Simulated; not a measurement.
# CH₄B₂OSi: single points with varied inputs, part 2 of 2

Gaussian basis; the settings change from run to run. The steps go on from the part before.

**7. revPBE0/def2-TZVP**

Options: charge +1, multiplicity 2, atoms shaken by 0.08 Å.

The input, in.yaml:

```yaml
crystal:
  periodic: [false, false, false]
  atoms:
    - {symbol: B, position_ang: [-1.006738, 0.861997, -0.882916]}
    - {symbol: B, position_ang: [0.160156, 0.120505, -0.291766]}
    - {symbol: Si, position_ang: [-0.229540, -0.710841, 1.280917]}
    - {symbol: C, position_ang: [1.604859, -0.047538, -0.641103]}
    - {symbol: O, position_ang: [2.568605, -0.083847, -1.261157]}
    - {symbol: H, position_ang: [-2.115235, 1.002683, -0.463257]}
    - {symbol: H, position_ang: [-0.770854, 1.567025, -1.851890]}
    - {symbol: H, position_ang: [-1.495114, -0.852481, 2.042249]}
    - {symbol: H, position_ang: [0.861535, -1.756476, 2.162483]}
basis:
  gaussian: {orbitals: def2-TZVP}
total_charge: 1
magnetization: {spin_polarized: true, initial_magnetization: 1}
hamiltonian: {xc: {name: revPBE0}}
```

Run with:

```sh
$ dft run in.yaml --threads 2 --pin off --events-out ev --progress --plain --max-ram 4352MiB
```

What it wrote:

```text
Functional definition: revPBE0
  name "revPBE0"
  cite "Zhang & Yang, Phys. Rev. Lett. 80, 890 (1998) doi:10.1103/PhysRevLett.80.890"
  cite "Adamo & Barone, J. Chem. Phys. 110, 6158 (1999) doi:10.1063/1.478522"
  cite "Perdew, Burke & Ernzerhof, Phys. Rev. Lett. 77, 3865 (1996) doi:10.1103/PhysRevLett.77.3865"
  parameter a = 0.25
  parameter kappa = 1.245
  parameter beta = 0.06672455060314922
  exchange = (1 - a)*pbe_x(kappa = kappa, mu = beta*pi^2/3) + a*exact_x
  correlation = pbe_c(beta = beta)
1113 factors; their error is unknown
mean field evaluation 1: about -12347.9279 eV, gradient 5.2e1 eV
mean field evaluation 2: about -12253.0624 eV, gradient 1.2e2 eV
mean field evaluation 4: about -12363.4325 eV, gradient 1.5e1 eV
mean field evaluation 8: about -12365.6269 eV, gradient 9.7e-1 eV
mean field evaluation 16: about -12365.7327 eV, gradient 3.4e-2 eV
mean field evaluation 32: about -12365.6401 eV, gradient 1.1e0 eV
mean field -12365.73273690 eV, -454.4322962865 hartree, gradient 1.5e-5 eV, S^2 0.755322; 2 other end points of the search recorded, 0 dependent functions left out
reference -12365.73278238 eV, -454.4322979578 hartree; 21, 20 occupied and 164, 165 virtual orbitals, 1113 factors
Total energy: -12365.73278238 eV, -454.4322979578 hartree
```

Wall time 9 s (2 threads of Intel Xeon Platinum 8259CL at 2.50GHz, shared host); peak memory 0.49 GiB.

⟨S²⟩ 0.755.

**8. wB97X-V/def2-TZVPP**

Set apart from the defaults: unrestricted orbitals, relativity set to scalar.

The input, in.yaml:

```yaml
crystal:
  periodic: [false, false, false]
  atoms:
    - {symbol: B, position_ang: [-0.956850, 0.955985, -0.942902]}
    - {symbol: B, position_ang: [0.235905, 0.068654, -0.224217]}
    - {symbol: Si, position_ang: [-0.082702, -0.873633, 1.334432]}
    - {symbol: C, position_ang: [1.598119, -0.047251, -0.737867]}
    - {symbol: O, position_ang: [2.661166, -0.135636, -1.141369]}
    - {symbol: H, position_ang: [-2.048765, 0.995043, -0.448557]}
    - {symbol: H, position_ang: [-0.784123, 1.575146, -1.954172]}
    - {symbol: H, position_ang: [-1.408376, -0.869000, 1.997036]}
    - {symbol: H, position_ang: [0.874126, -1.715508, 2.100516]}
basis:
  gaussian: {orbitals: def2-TZVPP}
magnetization: {spin_polarized: true, initial_magnetization: 0}
hamiltonian: {xc: {name: wB97X-V}, pseudopotentials: {relativity: scalar}}
output: {forces: true}
```

Launched as before.

What it wrote:

```text
Functional definition: wB97X-V
  name "wB97X-V"
  cite "Mardirossian & Head-Gordon, Phys. Chem. Chem. Phys. 16, 9904 (2014) doi:10.1039/C3CP54374A"
  cite "Becke, J. Chem. Phys. 107, 8554 (1997) doi:10.1063/1.475007"
  cite "Vydrov & Van Voorhis, J. Chem. Phys. 133, 244103 (2010) doi:10.1063/1.3521275"
  parameter omega = 0.3/bohr
  parameter cx = 0.167
  parameter cx1 = 0.603
  parameter cx2 = 1.194
  parameter css0 = 0.556
  parameter css1 = -0.257
  parameter cos0 = 1.219
  parameter cos1 = -1.850
  parameter b = 6.0
  parameter c = 0.01
  exchange = spin_sum(e_x_unif_sr(omega)*poly(b97_u_x, 1 - cx, cx1, cx2)) + cx*exact_x_sr(omega) + exact_x_lr(omega)
  correlation = spin_sum(e_c_pw_same_spin*poly(b97_u_same, css0, css1))
      + integral(e_c_pw_opposite_spin*poly(b97_u_opposite, cos0, cos1)) + vv10(b, c)
1196 factors; their error is unknown
294 factors; integrals over basis functions are off by at most 1.3e-5 eV
mean field evaluation 1: about -12389.9684 eV, gradient 2.6e1 eV
mean field evaluation 2: about -12390.7457 eV, gradient 2.6e1 eV
mean field evaluation 4: about -12393.3488 eV, gradient 2.1e0 eV
mean field evaluation 8: about -12393.3809 eV, gradient 6.1e-2 eV
mean field evaluation 16: about -12393.3876 eV, gradient 7.9e-5 eV
mean field -12393.38758909 eV, -455.4485933594 hartree, gradient 4.0e-5 eV, S^2 0.000000; 1 other end points of the search recorded, 0 dependent functions left out
the calculation of the forces begins
reference -12393.38758681 eV, -455.4485932754 hartree; 21, 21 occupied and 201, 201 virtual orbitals, 1196 factors
Total energy: -12393.38758681 eV, -455.4485932754 hartree
Relativity: scalar
Atom 0 at    -0.956850     0.955985    -0.942902 Å, force     0.016391     0.019398    -0.039029 eV/Å
Atom 1 at     0.235905     0.068654    -0.224217 Å, force    -0.334435    -0.134961     0.369579 eV/Å
Atom 2 at    -0.082702    -0.873633     1.334432 Å, force     0.059323     0.083423    -0.149889 eV/Å
Atom 3 at     1.598119    -0.047251    -0.737867 Å, force     0.308732    -0.025764    -0.119537 eV/Å
Atom 4 at     2.661166    -0.135636    -1.141369 Å, force    -0.013228    -0.003193     0.011810 eV/Å
Atom 5 at    -2.048765     0.995043    -0.448557 Å, force    -0.024028     0.014973    -0.010215 eV/Å
Atom 6 at    -0.784123     1.575146    -1.954172 Å, force    -0.027516     0.023395    -0.019266 eV/Å
Atom 7 at    -1.408376    -0.869000     1.997036 Å, force     0.075910    -0.015728    -0.016787 eV/Å
Atom 8 at     0.874126    -1.715508     2.100516 Å, force    -0.061149     0.038456    -0.026666 eV/Å
Dipole moment:     0.105860    -0.280277     0.362753 e Å
```

Wall time 45 s (2 threads of Intel Xeon Platinum 8259CL at 2.50GHz, shared host); peak memory 1.1 GiB.

Largest force 0.516 eV/Å, dipole 2.26 D, ⟨S²⟩ 0.000.

**9. PBE/cc-pVDZ**

Set apart from the defaults: charge -1, multiplicity 2, density fitting with cc-pVTZ-jkfit, D3(BJ) with three-body dispersion.

in.yaml: that of step 8 with these lines changed.

```diff
@@ -13,5 +13,6 @@
 basis:
-  gaussian: {orbitals: def2-TZVPP}
-magnetization: {spin_polarized: true, initial_magnetization: 0}
-hamiltonian: {xc: {name: wB97X-V}, pseudopotentials: {relativity: scalar}}
+  gaussian: {orbitals: cc-pVDZ, fitting: {mean_field: cc-pVTZ-jkfit}}
+total_charge: -1
+magnetization: {spin_polarized: true, initial_magnetization: 1}
+hamiltonian: {xc: {name: PBE}, dispersion: d3bjatm}
 output: {forces: true}
```

The command is unchanged.

What it wrote:

```text
Functional definition: PBE
  name "PBE"
  cite "Perdew, Burke & Ernzerhof, Phys. Rev. Lett. 77, 3865 (1996) doi:10.1103/PhysRevLett.77.3865"
  parent pbe
  parameter kappa = 0.804
  parameter beta = 0.06672455060314922
  exchange = pbe_x(kappa = kappa, mu = beta*pi^2/3)
  correlation = pbe_c(beta = beta)
557 factors; integrals over basis functions are off by at most 1.1e-1 eV
mean field evaluation 1: about -12358.6408 eV, gradient 3.5e1 eV
mean field evaluation 2: about -12251.2334 eV, gradient 1.1e2 eV
mean field evaluation 4: about -12365.4529 eV, gradient 2.1e1 eV
mean field evaluation 8: about -12368.6276 eV, gradient 2.7e-1 eV
mean field evaluation 16: about -12368.6242 eV, gradient 1.3e-3 eV
mean field evaluation 32: about -12367.9416 eV, gradient 3.0e0 eV
mean field -12368.62417283 eV, -454.5385545969 hartree, gradient 5.1e-5 eV, S^2 0.755627; 4 other end points of the search recorded, 0 dependent functions left out
the calculation of the forces begins
reference -12368.62420921 eV, -454.5385559339 hartree; 22, 21 occupied and 72, 73 virtual orbitals, 557 factors
Total energy: -12368.82137864 eV, -454.5458017769 hartree
Atom 0 at    -0.956850     0.955985    -0.942902 Å, force     0.877665    -0.472980     0.260848 eV/Å
Atom 1 at     0.235905     0.068654    -0.224217 Å, force     0.210447     0.924731    -1.478657 eV/Å
Atom 2 at    -0.082702    -0.873633     1.334432 Å, force    -0.235451    -0.759690     1.246022 eV/Å
Atom 3 at     1.598119    -0.047251    -0.737867 Å, force    -4.675730     0.619281     1.429985 eV/Å
Atom 4 at     2.661166    -0.135636    -1.141369 Å, force     4.547327    -0.412110    -1.674761 eV/Å
Atom 5 at    -2.048765     0.995043    -0.448557 Å, force    -0.663245     0.056792     0.250052 eV/Å
Atom 6 at    -0.784123     1.575146    -1.954172 Å, force     0.072117     0.405730    -0.638845 eV/Å
Atom 7 at    -1.408376    -0.869000     1.997036 Å, force    -0.488475    -0.024548     0.283181 eV/Å
Atom 8 at     0.874126    -1.715508     2.100516 Å, force     0.355346    -0.337206     0.322176 eV/Å
Dipole moment:     0.660090    -0.207986    -0.023120 e Å
```

Wall time 3.5 s (2 threads of Intel Xeon Platinum 8259CL at 2.50GHz, shared host).

Largest force 4.929 eV/Å, ⟨S²⟩ 0.756.

**10. SVWN5/6-31G**

This run has charge +1, multiplicity 2.

in.yaml: that of step 9 with these lines changed.

```diff
@@ -13,6 +13,5 @@
 basis:
-  gaussian: {orbitals: cc-pVDZ, fitting: {mean_field: cc-pVTZ-jkfit}}
-total_charge: -1
+  gaussian: {orbitals: 6-31G}
+total_charge: 1
 magnetization: {spin_polarized: true, initial_magnetization: 1}
-hamiltonian: {xc: {name: PBE}, dispersion: d3bjatm}
-output: {forces: true}
+hamiltonian: {xc: {name: SVWN5}}
```

Same command.

What it wrote:

```text
Functional definition: SVWN5
  name "SVWN5"
  cite "Dirac, Proc. Camb. Phil. Soc. 26, 376 (1930) doi:10.1017/S0305004100016108"
  cite "Slater, Phys. Rev. 81, 385 (1951) doi:10.1103/PhysRev.81.385"
  cite "Vosko, Wilk & Nusair, Can. J. Phys. 58, 1200 (1980) doi:10.1139/p80-159"
  exchange = slater_x
  correlation = vwn5_c
722 factors; integrals over basis functions are off by at most 2.3e-4 eV
mean field evaluation 1: about -12286.1381 eV, gradient 4.0e1 eV
mean field evaluation 2: about -12238.8029 eV, gradient 9.7e1 eV
mean field evaluation 4: about -12293.4661 eV, gradient 1.1e1 eV
mean field evaluation 8: about -12294.1994 eV, gradient 4.8e-1 eV
mean field evaluation 16: about -12294.2008 eV, gradient 1.5e-4 eV
mean field evaluation 32: about -12293.3710 eV, gradient 1.9e0 eV
mean field -12294.20083792 eV, -451.8035474850 hartree, gradient 6.1e-6 eV, S^2 0.750920; 4 other end points of the search recorded, 0 dependent functions left out
reference -12294.20086893 eV, -451.8035486245 hartree; 21, 20 occupied and 36, 37 virtual orbitals, 722 factors
Total energy: -12294.20086893 eV, -451.8035486245 hartree
```

Run time: 1.6 s. Hardware: 2 threads of Intel Xeon Platinum 8259CL at 2.50GHz, shared host.

⟨S²⟩ 0.751.

**11. All runs side by side**

```tsv
level	charge	multiplicity	geometry	functions	energy (eV)	time
B97M-V/6-31G	0	1	relaxed	57	-12372.985	28 s
SVWN5/6-31G*	-1	2	relaxed	87	-12306.136	1.8 s
rPW86-PBE/STO-3G	-1	2	relaxed	33	-12241.629	3.6 s
CAM-B3LYP/cc-pVTZ	0	1	relaxed	210	-12377.077	19 s
wB97M-V/x2c-TZVPPall	0	1	relaxed	222	-12395.416	15 s
revPBE0/def2-TZVP	1	2	shaken	185	-12365.733	9 s
wB97X-V/def2-TZVPP	0	1	relaxed	222	-12393.388	45 s
PBE/cc-pVDZ	-1	2	relaxed	94	-12368.821	3.5 s
SVWN5/6-31G	1	2	relaxed	57	-12294.201	1.6 s
```

**12. What came out**

The summary covers parts 1 to 2.

| quantity | value |
| --- | --- |
| runs | 9 |
| quickest | SVWN5/6-31G, 1.6 s |
| slowest | wB97X-V/def2-TZVPP, 45 s |
| spread of total energies, same state and geometry | 22.4 eV |
| dipole, same state and geometry | 1.73 to 2.26 D |

In words: Run time spans a factor of 29, from SVWN5/6-31G to wB97X-V/def2-TZVPP. The jobs differ in tasks and options as well as level. Some of these runs are scalar-relativistic and others not, which shifts the totals of all-electron atoms past neon by eV; core potentials, where a basis has them, take the core out of the total altogether. At the PBE0-D4/def2-TZVP geometry and in the same state, runs without warnings or point charges leave forces up to 3.70 eV/Å (B97M-V/6-31G). At that geometry and state the dipole changes by 31 % between the lowest and highest value.
